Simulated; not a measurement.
# HfO2: interstitial Cu, part 2 of 4

What does interstitial Cu do to the electrons of HfO2 (P4_2/mnm host)? The defect is relaxed in a supercell and its densities are compared with the perfect crystal's.

DFT PBE, scalar-relativistic, plane waves, PAW. Earlier steps stand in the parts before.

### 4 The neutral defect

input.yaml

```yaml
crystal:
  lattice:
    - [-4.813533, -4.813533, 3.205415]
    - [-4.813533, 4.813533, 3.205415]
    - [-9.627066, 0.0, -6.410831]
  atoms:
    - { symbol: Hf, position: [0.0006588002, 0.0018241715, 0.0022501063] }
    - { symbol: Hf, position: [0.2535263564, 0.2511051652, 0.7508103869] }
    - { symbol: Hf, position: [0.4999424204, 0.5025746802, 0.0021075931] }
    - { symbol: Hf, position: [0.4969655786, 0.4921213514, 0.4901174977] }
    - { symbol: Hf, position: [0.7487772228, 0.7515891924, 0.2492036835] }
    - { symbol: Hf, position: [0.7551781131, 0.7596407445, 0.7545173871] }
    - { symbol: Hf, position: [0.0007142761, -0.0028834642, 0.4960734316] }
    - { symbol: Hf, position: [0.2503561502, 0.2509398727, 0.2505658651] }
    - { symbol: Hf, position: [0.7653725029, 0.2383652114, 0.7537066367] }
    - { symbol: Hf, position: [-0.0003395181, 0.499816929, 0.4989408915] }
    - { symbol: Hf, position: [0.2363154291, 0.7619888199, 0.7509034123] }
    - { symbol: Hf, position: [0.2475138862, 0.7519690179, 0.2479255964] }
    - { symbol: Hf, position: [0.4980104507, 0.0036232471, 0.0006551177] }
    - { symbol: Hf, position: [0.4991487583, -0.0008078476, 0.4969109884] }
    - { symbol: Hf, position: [0.7511600259, 0.2492767226, 0.2480520547] }
    - { symbol: Hf, position: [0.0054558805, 0.498925383, 0.0028993492] }
    - { symbol: O, position: [0.6853804041, 0.4743964666, 0.8293779433], spin: 0.2 }
    - { symbol: O, position: [0.9207713859, 0.7268989125, 0.5776582901] }
    - { symbol: O, position: [0.169145901, 0.983816767, 0.8259171371] }
    - { symbol: O, position: [0.1762888081, 0.9784483041, 0.3241849563] }
    - { symbol: O, position: [0.4234638042, 0.2307066843, 0.0754178731] }
    - { symbol: O, position: [0.4206574175, 0.2260059108, 0.5754155141] }
    - { symbol: O, position: [0.6752414005, 0.4789166051, 0.3213823314] }
    - { symbol: O, position: [0.9269527567, 0.7287923905, 0.0765248752] }
    - { symbol: O, position: [0.7729389468, 0.0710007872, 0.926892688] }
    - { symbol: O, position: [0.0263342769, 0.3281272753, 0.6727522639] }
    - { symbol: O, position: [0.2755879794, 0.5782929719, 0.9209108807] }
    - { symbol: O, position: [0.2697807862, 0.5759519999, 0.4207832477] }
    - { symbol: O, position: [0.5206336007, 0.8267103195, 0.173800101] }
    - { symbol: O, position: [0.5197260006, 0.8396159124, 0.6775680918], spin: 0.2 }
    - { symbol: O, position: [0.7711904, 0.0760126248, 0.4234475096] }
    - { symbol: O, position: [0.0223541879, 0.3246218605, 0.1756394] }
    - { symbol: O, position: [0.4839243984, 0.1758418424, 0.8239144818] }
    - { symbol: O, position: [0.7304263348, 0.4104994801, 0.5719830018], spin: 0.2 }
    - { symbol: O, position: [0.9759736961, 0.6752431252, 0.8306303279] }
    - { symbol: O, position: [0.9758629803, 0.6759816686, 0.3263402739] }
    - { symbol: O, position: [0.2286390301, 0.9247616363, 0.0747780974] }
    - { symbol: O, position: [0.2279850343, 0.9244273214, 0.5739738496] }
    - { symbol: O, position: [0.4787667776, 0.1751691342, 0.3253442184] }
    - { symbol: O, position: [0.730573019, 0.4250901216, 0.075188958] }
    - { symbol: O, position: [0.8369118669, 0.0216492729, 0.672988333] }
    - { symbol: O, position: [0.0775368496, 0.2706405384, 0.424301041] }
    - { symbol: O, position: [0.314793279, 0.5286481272, 0.669345452], spin: 0.2 }
    - { symbol: O, position: [0.3251419084, 0.522942256, 0.1737031185] }
    - { symbol: O, position: [0.5748593867, 0.7738956031, 0.9253832999] }
    - { symbol: O, position: [0.5757289164, 0.7675087464, 0.4250992159] }
    - { symbol: O, position: [0.8249608317, 0.0224533236, 0.1738258428] }
    - { symbol: O, position: [0.0786905795, 0.2732498109, 0.9244043063] }
    - { symbol: Cu, position: [0.5636390972, 0.5638689079, 0.6854405058], spin: 0.2 }
magnetization:
  spin_polarized: true
basis:
  ecutwfc: 420
  fft_grid_basis: typed
kpoints:
  mp_grid: { grid: [2, 2, 1] }
hamiltonian:
  xc: pbe
  pseudopotentials: { kind: paw }
scf:
  occupations: { method: gaussian, width: 0.05 }
output:
  forces: true
  stress: false
  eigenvalues: true
  bader: true
  write_density: true
  volumetric_format: npy
  populations: true
```

Run with:

```sh
$ dft run input.yaml --threads 4 --pin off --max-ram 10240MiB --backend cpu --events-out ev --progress --plain --runs-dir out
```

Output:

```text
Warning: RAYON_NUM_THREADS=4 ignored (pool sized by the plan → 4); use --threads N
[... 10 set-up lines as earlier in the session ...]
Crystal: 49 atoms, lattice volume = 594.158 Å³
Basis set: ecut = 420 eV, 11539 PW (Γ), exchange–correlation on 108×108×160 points (8 copies of the dense FFT grid, shifted against one another)
Bands: 377, of which v1, the nominal top of the filled ones, is band 314 counted from 1 (313 counted from 0)
[... 2 set-up lines as earlier in the session ...]
Magnetic group: BNS 1.1 (UNI 1), of the structure as read, at distance tolerance 8.4e-5 Å
k-points: 4
[... 7 set-up lines as earlier in the session ...]
Initial density: superposition of atomic densities (chi_scale 0.1, normalization cell, long waves kept (reshape's long-wave potential 0.08 eV rms))
Starting moments: Σ|m| = 1 μB on 5 of 49 sites
[... 2 set-up lines as earlier in the session ...]
SCF iter   1: F=—  HF=-276413.212615 eV  |F-HF|=—  |Δ(HF+E_count)|=         —  Δρ=5.48e-2 (↑5.48e-2 ↓5.23e-2)  dr2=6.30e1  dr2_m=1.19e-1  M=0.034 μB ∫|m|=0.146 μB  β_m=0.30  ethr=3.10e-3  ⟨swp⟩=5.0  Hψ=8923  notcnv=0  defer=128
Mixer restart at iter 1: flushing history
preconditioner: auto → Resta (q_TF=auto, 2.753 Å⁻¹)  ε∞=4.9  [insulator: Δε(μ)=0.078 eV  Ē_g=18.586 eV  σ=0.050 eV  W_gap=0.73  n_scr=206 (ndim 8)  ℏωp=36.9 eV  f_vac=0.005  D(μ)=8.85/eV (n_scr^D=38)  ε∞_Penn≈4.9]
spin=Collinear: Resta preconditioning applied to the charge; magnetization (m = ρ↑ − ρ↓) channel mixes plain (no charge-response kernel on spin).
SCF iter   2: F=—  HF=-276404.959402 eV  |F-HF|=—  |Δ(HF+E_count)|=    8.25e0  Δρ=3.18e-2 (↑3.18e-2 ↓3.13e-2)  dr2=2.01e1  dr2_m=6.51e-2  M=0.013 μB ∫|m|=0.099 μB  β_m=0.33  ethr=3.10e-3  ⟨swp⟩=3.0  Hψ=6110  notcnv=0  defer=432
SCF iter   3: F=—  HF=-276403.069796 eV  |F-HF|=—  |Δ(HF+E_count)|=    1.89e0  Δρ=2.05e-2 (↑2.03e-2 ↓2.05e-2)  dr2=9.40e0  dr2_m=3.29e-2  M=0.002 μB ∫|m|=0.076 μB  β_m=0.42  ethr=3.10e-3  ⟨swp⟩=3.0  Hψ=6148  notcnv=0  defer=434
SCF iter   4: F=—  HF=-276404.811945 eV  |F-HF|=—  |Δ(HF+E_count)|=    1.74e0  Δρ=8.06e-3 (↑7.63e-3 ↓8.06e-3)  dr2=1.70e0  dr2_m=2.88e-3  M=0.000 μB ∫|m|=0.038 μB  β_m=0.50  ethr=1.50e-3  ⟨swp⟩=2.6  Hψ=5403  notcnv=0  defer=434
SCF iter   5: F=—  HF=-276405.403887 eV  |F-HF|=—  |Δ(HF+E_count)|=   5.92e-1  Δρ=3.84e-3 (↑3.84e-3 ↓3.71e-3)  dr2=2.96e-1  dr2_m=7.07e-5  M=-0.000 μB ∫|m|=0.007 μB  β_m=0.62  ethr=2.72e-4  ⟨swp⟩=2.1  Hψ=6023  notcnv=0  defer=434
SCF iter   6: F=—  HF=-276405.459096 eV  |F-HF|=—  |Δ(HF+E_count)|=   5.52e-2  Δρ=1.43e-3 (↑1.43e-3 ↓1.39e-3)  dr2=5.16e-2  dr2_m=6.51e-6  M=-0.000 μB ∫|m|=0.002 μB  β_m=0.70  ethr=4.72e-5  ⟨swp⟩=2.0  Hψ=4798  notcnv=0  defer=434
SCF iter   7: F=—  HF=-276405.472393 eV  |F-HF|=—  |Δ(HF+E_count)|=   1.33e-2  Δρ=5.02e-4 (↑5.02e-4 ↓5.00e-4)  dr2=4.56e-3  dr2_m=2.80e-7  M=0.000 μB ∫|m|=0.001 μB  β_m=0.85  ethr=8.23e-6  ⟨swp⟩=2.0  Hψ=4800  notcnv=0  defer=434
SCF iter   8: F=—  HF=-276405.475734 eV  |F-HF|=—  |Δ(HF+E_count)|=   3.34e-3  Δρ=3.82e-4 (↑3.80e-4 ↓3.82e-4)  dr2=2.71e-3  dr2_m=1.27e-7  M=-0.000 μB ∫|m|=0.000 μB  β_m=0.81  ethr=7.27e-7  ⟨swp⟩=2.0  Hψ=5918  notcnv=0  defer=434
SCF iter   9: F=—  HF=-276405.476342 eV  |F-HF|=—  |Δ(HF+E_count)|=   6.07e-4  Δρ=1.09e-4 (↑1.06e-4 ↓1.09e-4)  dr2=2.51e-4  dr2_m=1.61e-7  M=-0.000 μB ∫|m|=0.000 μB  β_m=0.75  ethr=4.33e-7  ⟨swp⟩=2.0  Hψ=5516  notcnv=0  defer=434
SCF iter  10: F=—  HF=-276405.476406 eV  |F-HF|=—  |Δ(HF+E_count)|=   6.40e-5  Δρ=5.14e-5 (↑5.03e-5 ↓5.14e-5)  dr2=4.59e-5  dr2_m=4.35e-8  M=-0.000 μB ∫|m|=0.000 μB  β_m=0.85  ethr=4.00e-8  ⟨swp⟩=2.0  Hψ=5524  notcnv=0  defer=434
SCF iter  11: F=—  HF=-276405.476434 eV  |F-HF|=—  |Δ(HF+E_count)|=   2.84e-5  Δρ=5.13e-5 (↑5.13e-5 ↓5.04e-5)  dr2=3.95e-5  dr2_m=1.86e-9  M=-0.000 μB ∫|m|=0.000 μB  β_m=0.85  ethr=7.31e-9  ⟨swp⟩=2.1  Hψ=5525  notcnv=0  defer=434
SCF iter  12: F=—  HF=-276405.476432 eV  |F-HF|=—  |Δ(HF+E_count)|=   2.33e-6  Δρ=2.44e-5 (↑2.38e-5 ↓2.44e-5)  dr2=9.71e-6  dr2_m=7.37e-10  M=-0.000 μB ∫|m|=0.000 μB  β_m=0.77  ethr=6.30e-9  ⟨swp⟩=2.0  Hψ=5524  notcnv=0  defer=434
SCF iter  13: F=—  HF=-276405.476431 eV  |F-HF|=—  |Δ(HF+E_count)|=   3.29e-7  Δρ=1.12e-5 (↑1.12e-5 ↓1.11e-5)  dr2=2.28e-6  dr2_m=8.57e-11  M=-0.000 μB ∫|m|=0.000 μB  β_m=0.64  ethr=1.55e-9  ⟨swp⟩=2.0  Hψ=5524  notcnv=0  defer=434
SCF iter  14: F=—  HF=-276405.476431 eV  |F-HF|=—  |Δ(HF+E_count)|=   2.21e-7  Δρ=4.40e-6 (↑4.40e-6 ↓4.35e-6)  dr2=3.65e-7  dr2_m=1.21e-11  M=0.000 μB ∫|m|=0.000 μB  β_m=0.63  ethr=3.64e-10  ⟨swp⟩=2.0  Hψ=5516  notcnv=0  defer=434
SCF iter  15: F=-276405.476431 eV  HF=-276405.476431 eV  |F-HF|=2.28e-8  |Δ(HF+E_count)|=   7.68e-9  Δρ=1.64e-6 (↑1.64e-6 ↓1.62e-6)  dr2=6.02e-8  dr2_m=1.75e-12  M=0.000 μB ∫|m|=0.000 μB  ethr=1.59e-11  ⟨swp⟩=10.2  Hψ=15372  notcnv=0
SCF 1 converged in 15 iterations: F = -276405.476431 eV  dr2 = 6.02e-8
WARN: the starting moments were not kept: the SCF closed with an absolute magnetisation of 1.7e-6 μB, where they sum to 1 μB in size (5 sites). That is at most 0.1 of that sum. Measured as dr2_m measures the in/out step, that magnetisation stands 2.3e-13 eV from none, at or under the dr2_threshold of 1.0e-7 eV: it is no larger than a step whose dr2_m would equal this threshold. The system may hold no moment; this SCF shows only that its start led to no more than that. To try another start: raise the starting moments (crystal.atoms[].spin, magnetization.per_species, magnetization.initial_magnetization, or on a non-collinear deck that types none of these the spinor_matrix: blocks that start its atoms; where the total moment is fixed, keep their sum and leave initial_magnetization as it is; typed ones take the place of any that the run laid by itself, positive ones on a crystal's lanthanoids without a Hubbard term where scf.initial_density.shell_occupations: [] is typed) or, if the notice of its spin-set hold's release reads "site moments contracting" or "site moments show no strong build", lengthen the hold (scf.mixing.spin_hold: { on: { confirm: 4 } }). Each may lead to a state that holds a moment. A second SCF, from the converged charge density, with the starting moments and any scf.initial_density.shell_occupations laid on it anew, would have followed, and was not run: the deck does not ask for one (magnetization.retry_lost_moments is false, the default). To let it run, set magnetization.retry_lost_moments: true and run the deck again, where that key's refused combinations let it; where memory then withholds it, that run's warning says so.
SCF converged after 15 iterations
Magnetization: 0.0000 μB (313.5000 up, 313.5000 down)
Absolute magnetization: 0.0000 μB (∫|ρ↑−ρ↓|, with the PAW one-centre terms)
Spin contamination: 0.0000 ħ² per cell (⟨S²⟩ above its minimum at these occupations)
Per-site moments (μB) at R_I (Å): [(-4.5174854341528216e-10, 0.8439700080328526), (-4.5899389926553396e-10, 0.8523486759268266), (-3.064057875769893e-9, 0.8506327812224181), (-1.2708094169214557e-8, 0.8336540604675823), (-2.7617082766520325e-9, 0.8523773374128352), (-1.6996288678116172e-8, 0.8343172985656111), (-7.822159704093034e-9, 0.8486604025072055), (-4.7351176207584475e-9, 0.8506620693862832), (-1.2117710695745969e-8, 0.8358806636719276), (-3.885251035484974e-12, 0.8531799886562585), (-1.4174579360283938e-8, 0.8338560144666032), (-6.101336793780806e-10, 0.8502266965585541), (-3.950278935826195e-9, 0.8476049988838882), (1.2162058628607417e-9, 0.8517799640268217), (-2.205890839656278e-9, 0.8453810399611571), (-3.602480244499834e-9, 0.8518934428438235), (-2.6353938301082198e-8, 0.8331773243222539), (2.175867505256925e-8, 0.8587832158827329), (6.395866545186508e-9, 0.8338560144666032), (7.601931333385006e-10, 0.8502266965585541), (2.3766175359594984e-9, 0.8476049988838882), (1.0115102159440426e-9, 0.8476871110692275), (5.347022360144455e-9, 0.8386062997817464), (-5.435477041033815e-10, 0.8523458198014038), (4.703978067089974e-9, 0.8401270583890871), (1.323938846264139e-9, 0.8459014186698846), (1.688170096844448e-8, 0.8583297725854974), (8.423814898159127e-9, 0.8336540604675823), (-1.2257617833012009e-9, 0.8523773374128352), (-2.524681907392937e-8, 0.8331362304750223), (-1.1312366677587617e-10, 0.8486604025072055), (6.637817339852796e-10, 0.8506620693862832), (2.371921323657158e-8, 0.8523486759268266), (-3.131618517157445e-8, 0.8275251868903334), (1.0534045018405986e-8, 0.8343172985656111), (-4.177411206080764e-9, 0.8542865469508689), (6.203369720424967e-10, 0.8439700080328526), (-1.735783035809203e-9, 0.8505275474507231), (2.614073882625046e-9, 0.8513803500213663), (3.7397694745056715e-9, 0.8529741869802075), (1.1754074323790523e-8, 0.8358806636719276), (2.366568913029219e-9, 0.8531799886562585), (-2.662703988660654e-8, 0.8277448493868949), (2.2551504441937734e-9, 0.8506327812224181), (-1.8826693541424517e-9, 0.8495497450542067), (1.9079799718786622e-8, 0.8524661711731915), (1.3940354707530042e-9, 0.8453810399611571), (-2.773970993368516e-9, 0.8542713904533132), (1.8643042955468763e-7, 0.8275251868903334)]
Free energy (F): -276405.476431 eV
Harris-Foulkes:  -276405.476431 eV  (|F-HF|=2.28e-8)
Internal energy: -276405.476355 eV  (E = F + TS)
E sigma→0 (E₀):  -276405.476393 eV
Entropy (-TS):   -0.000076 eV (-0.002 meV/atom)
Fermi energy:    17.210160 eV
--- Per-component energies (eV) ---
  E_band       = -930.571368
  E_kinetic    = 12688.985364
  E_local      = -107657.754977  (includes V_loc(G=0)·N_el)
  E_nonlocal   = -17939.895852
  E_hartree    = 49110.749843
  E_xc         = -7259.532269
  E_vxc        = -7398.187815  (∫ρ·V_xc dr)
  E_paw        = -117583.276942  (= ΣΔE_a)
  E_vpaw       = 21154.674811  (= ΣTr[D̂ρ^β])
  E_aug_tail   = 0.080639  (compensation charges beyond the density's cutoff)
  E_ewald      = -87764.832161
  E_smearing   = -0.000076  (= −TS)
  E_closure    = -0.000000  (closes the sum)
  Σ components = -276405.476431   (vs F -276405.476431, Δ=0.00e0)
--- Forces (eV/Å), atoms counted from 1 ---
  atom   1  Hf    -0.01009669     0.01039485    -0.02760832
  atom   2  Hf    -0.01116299    -0.00443884     0.00922990
  atom   3  Hf    -0.01115322    -0.00223108    -0.00678048
  atom   4  Hf     0.01324426    -0.01503738     0.01862103
  atom   5  Hf     0.00570827     0.00184168     0.00654109
  atom   6  Hf    -0.00711303    -0.00507185    -0.00479108
  atom   7  Hf     0.01343281     0.00643450     0.00978974
  atom   8  Hf     0.00146302     0.00030018    -0.00497315
  atom   9  Hf    -0.00687202    -0.00367769    -0.00309880
  atom  10  Hf     0.00954580     0.00933841     0.01585495
  atom  11  Hf     0.00026373     0.00390363     0.01003583
  atom  12  Hf     0.01119404    -0.00373850     0.01349344
  atom  13  Hf    -0.00825595    -0.00993044    -0.02744626
  atom  14  Hf     0.00897014    -0.00803484     0.00856804
  atom  15  Hf    -0.00927101     0.00071158     0.00313631
  atom  16  Hf    -0.00589154     0.00502077    -0.02800925
  atom  17  O      0.01223617    -0.01234249     0.00396206
  atom  18  O      0.00070333     0.00178158    -0.01510379
  atom  19  O      0.00824297    -0.00219771     0.00365468
  atom  20  O     -0.00579068     0.00674441     0.00291430
  atom  21  O     -0.00097720    -0.00014529     0.00341408
  atom  22  O     -0.00232825     0.00883837    -0.00308570
  atom  23  O     -0.00028721     0.00913523    -0.01323961
  atom  24  O     -0.00339270    -0.00576454     0.00959102
  atom  25  O     -0.00030476     0.00341534     0.00568033
  atom  26  O     -0.00135466    -0.00301575    -0.01062091
  atom  27  O     -0.00429665    -0.00402506     0.02149253
  atom  28  O     -0.00769240    -0.00829836    -0.00113913
  atom  29  O     -0.00047024     0.00102002     0.00133113
  atom  30  O      0.00840368     0.00242190    -0.00346846
  atom  31  O      0.00369532    -0.00428873    -0.00095981
  atom  32  O      0.00858104     0.00210516     0.00259619
  atom  33  O      0.00808793     0.00055308     0.01239451
  atom  34  O      0.00085032     0.00377424    -0.00413953
  atom  35  O      0.01299114     0.00724836     0.00169601
  atom  36  O     -0.01091357     0.00022913    -0.00025892
  atom  37  O     -0.00392296    -0.00159482     0.00102264
  atom  38  O     -0.00348478    -0.00866604    -0.00121076
  atom  39  O      0.00281055    -0.00272403    -0.00976463
  atom  40  O      0.00478509     0.00704733     0.00180372
  atom  41  O     -0.00689924     0.00731492    -0.00005992
  atom  42  O     -0.00237820     0.00582642     0.00246850
  atom  43  O     -0.01945119     0.00116326     0.01187587
  atom  44  O     -0.00284004     0.00139682    -0.00219518
  atom  45  O      0.00314675     0.00109550     0.00473235
  atom  46  O     -0.00139215     0.01107483    -0.01297112
  atom  47  O      0.00422192    -0.00731093     0.01025930
  atom  48  O      0.00657095    -0.01355750     0.00555769
  atom  49  Cu    -0.00115916     0.00596574    -0.02079517
  max |Σ_I F_I| component: 5.38e-6 eV/Å
--- Band table (eV; the first three rows and the last of 8) ---
[... 4 lines left out ...]
--- Löwdin populations: 49 sites ---
  site symbol       q [e]    m [muB]
     0     Hf     24.5794     0.0000
     1     Hf     24.5784     0.0000
     2     Hf     24.5785     0.0000
     3     Hf     24.6580    -0.0000
     4     Hf     24.5779     0.0000
     5     Hf     24.6624    -0.0000
     6     Hf     24.5777    -0.0000
     7     Hf     24.5796     0.0000
     8     Hf     24.6600    -0.0000
     9     Hf     24.5755     0.0000
    10     Hf     24.6587    -0.0000
    11     Hf     24.5765     0.0000
    12     Hf     24.5803     0.0000
    13     Hf     24.5807     0.0000
    14     Hf     24.5806     0.0000
    15     Hf     24.5761     0.0000
    16      O      6.7184    -0.0000
    17      O      6.6896     0.0000
    18      O      6.6589     0.0000
    19      O      6.6688    -0.0000
    20      O      6.6758    -0.0000
    21      O      6.6704    -0.0000
    22      O      6.6565     0.0000
    23      O      6.6764    -0.0000
    24      O      6.6597     0.0000
    25      O      6.6691    -0.0000
    26      O      6.6877     0.0000
    27      O      6.6552     0.0000
    28      O      6.6773    -0.0000
    29      O      6.7190    -0.0000
    30      O      6.6773    -0.0000
    31      O      6.6682    -0.0000
    32      O      6.6870     0.0000
    33      O      6.7235    -0.0000
    34      O      6.6460     0.0000
    35      O      6.6779    -0.0000
    36      O      6.6652    -0.0000
    37      O      6.6713    -0.0000
    38      O      6.6699    -0.0000
    39      O      6.6760    -0.0000
    40      O      6.6489     0.0000
    41      O      6.6751    -0.0000
    42      O      6.7222    -0.0000
    43      O      6.6685    -0.0000
    44      O      6.6711    -0.0000
    45      O      6.6853     0.0000
    46      O      6.6658    -0.0000
    47      O      6.6798    -0.0000
    48     Cu     18.1679     0.0000
  spilling = 0.002536 (of n_electrons = 627.000000)
--- Bader charges: 49 sites ---
  site symbol  charge [e]  shift [e]    m [muB]
     0     Hf      2.6397     0.0066     0.0000
     1     Hf      2.6376     0.0064     0.0000
     2     Hf      2.6364     0.0064     0.0000
     3     Hf      2.5768     0.0062     0.0000
     4     Hf      2.6354     0.0064     0.0000
     5     Hf      2.5769     0.0063     0.0000
     6     Hf      2.6354     0.0064     0.0000
     7     Hf      2.6367     0.0065     0.0000
     8     Hf      2.5776     0.0063     0.0000
     9     Hf      2.6380     0.0063     0.0000
    10     Hf      2.5771     0.0063     0.0000
    11     Hf      2.6400     0.0065     0.0000
    12     Hf      2.6347     0.0064     0.0000
    13     Hf      2.6356     0.0064     0.0000
    14     Hf      2.6377     0.0066     0.0000
    15     Hf      2.6368     0.0064     0.0000
    16      O     -1.3078     0.0034     0.0000
    17      O     -1.3384     0.0029     0.0000
    18      O     -1.3310     0.0036     0.0000
    19      O     -1.3323     0.0034     0.0000
    20      O     -1.3344     0.0032     0.0000
    21      O     -1.3276     0.0033     0.0000
    22      O     -1.3265     0.0036     0.0000
    23      O     -1.3313     0.0032     0.0000
    24      O     -1.3294     0.0036     0.0000
    25      O     -1.3263     0.0033     0.0000
    26      O     -1.3377     0.0030     0.0000
    27      O     -1.3276     0.0036     0.0000
    28      O     -1.3321     0.0032     0.0000
    29      O     -1.3082     0.0034     0.0000
    30      O     -1.3347     0.0032     0.0000
    31      O     -1.3319     0.0034     0.0000
    32      O     -1.3389     0.0030     0.0000
    33      O     -1.3079     0.0035     0.0000
    34      O     -1.3227     0.0038     0.0000
    35      O     -1.3341     0.0032     0.0000
    36      O     -1.3319     0.0035     0.0000
    37      O     -1.3289     0.0034     0.0000
    38      O     -1.3346     0.0034     0.0000
    39      O     -1.3303     0.0032     0.0000
    40      O     -1.3266     0.0037     0.0000
    41      O     -1.3293     0.0032     0.0000
    42      O     -1.3072     0.0035     0.0000
    43      O     -1.3320     0.0034     0.0000
    44      O     -1.3296     0.0034     0.0000
    45      O     -1.3370     0.0030     0.0000
    46      O     -1.3321     0.0035     0.0000
    47      O     -1.3356     0.0032     0.0000
    48     Cu      0.5639     0.0047     0.0000
  estimated error of the sums over rays = 5.8e-4 e
```

Run time: 1.7 min. Hardware: 4 threads of AMD EPYC 9R45 (Zen 5), shared host; peak memory 4.2 GiB.

Density of the defect cell less that of the perfect one in a lattice plane of the grid's cell (edges 7.52 and 7.52 Å, at 0.673 of the third edge), which holds O and Cu.

Values in e/Å³, 12 rows by 12 columns:
```
 0.01  0.00  0.01  0.02  0.00  0.10  0.84  0.22  0.01 -0.05 -0.03  0.08
 0.01  0.01  0.11  0.30 -0.06 -0.09 -0.27  0.19 -0.02 -0.14  0.09  0.01
 0.00  0.00  0.03 -0.16 -0.42 -0.07 -0.63 -0.41 -0.05 -0.69 -0.24  0.01
 0.00  0.00  0.01  0.03 -0.03  0.15  0.79  1.19  0.20  0.02 -0.03  0.01
 0.00  0.00  0.05  0.77  0.03  0.07  6.56 40.79  1.29  0.06  0.00  0.00
 0.00  0.00  0.03  0.63 -0.70 -0.42  1.02  6.49  0.79  0.04 -0.01  0.00
 0.05  0.07  0.01  0.02 -0.12 -0.10  0.07  0.17  0.10 -0.04 -0.01 -0.03
-0.27  0.51  0.02 -0.06  0.04 -0.01 -0.01  0.03 -0.07 -0.53 -0.05 -0.11
-0.18  0.06  0.00 -0.20  0.01 -0.01 -0.01  0.00 -0.05 -0.50  0.18  0.00
 0.00  0.00  0.00 -0.01  0.00 -0.01 -0.01  0.00 -0.01 -0.04  0.07  0.02
 0.01  0.00  0.00  0.00  0.00  0.00  0.00  0.00 -0.03 -0.34  0.27  0.17
 0.03  0.00  0.00  0.00  0.00  0.01  0.03  0.01 -0.02 -0.52 -0.05  0.60
```
Columns run along the first of these edges and rows up along the second, over one cell in 12 and 12 even steps from the bottom left corner. Atoms in the plane (fractional): O at (0.03, 0.33), O at (0.52, 0.84), O at (0.84, 0.02), O at (0.31, 0.53), Cu at (0.56, 0.56).

[end of part 2 of 4]
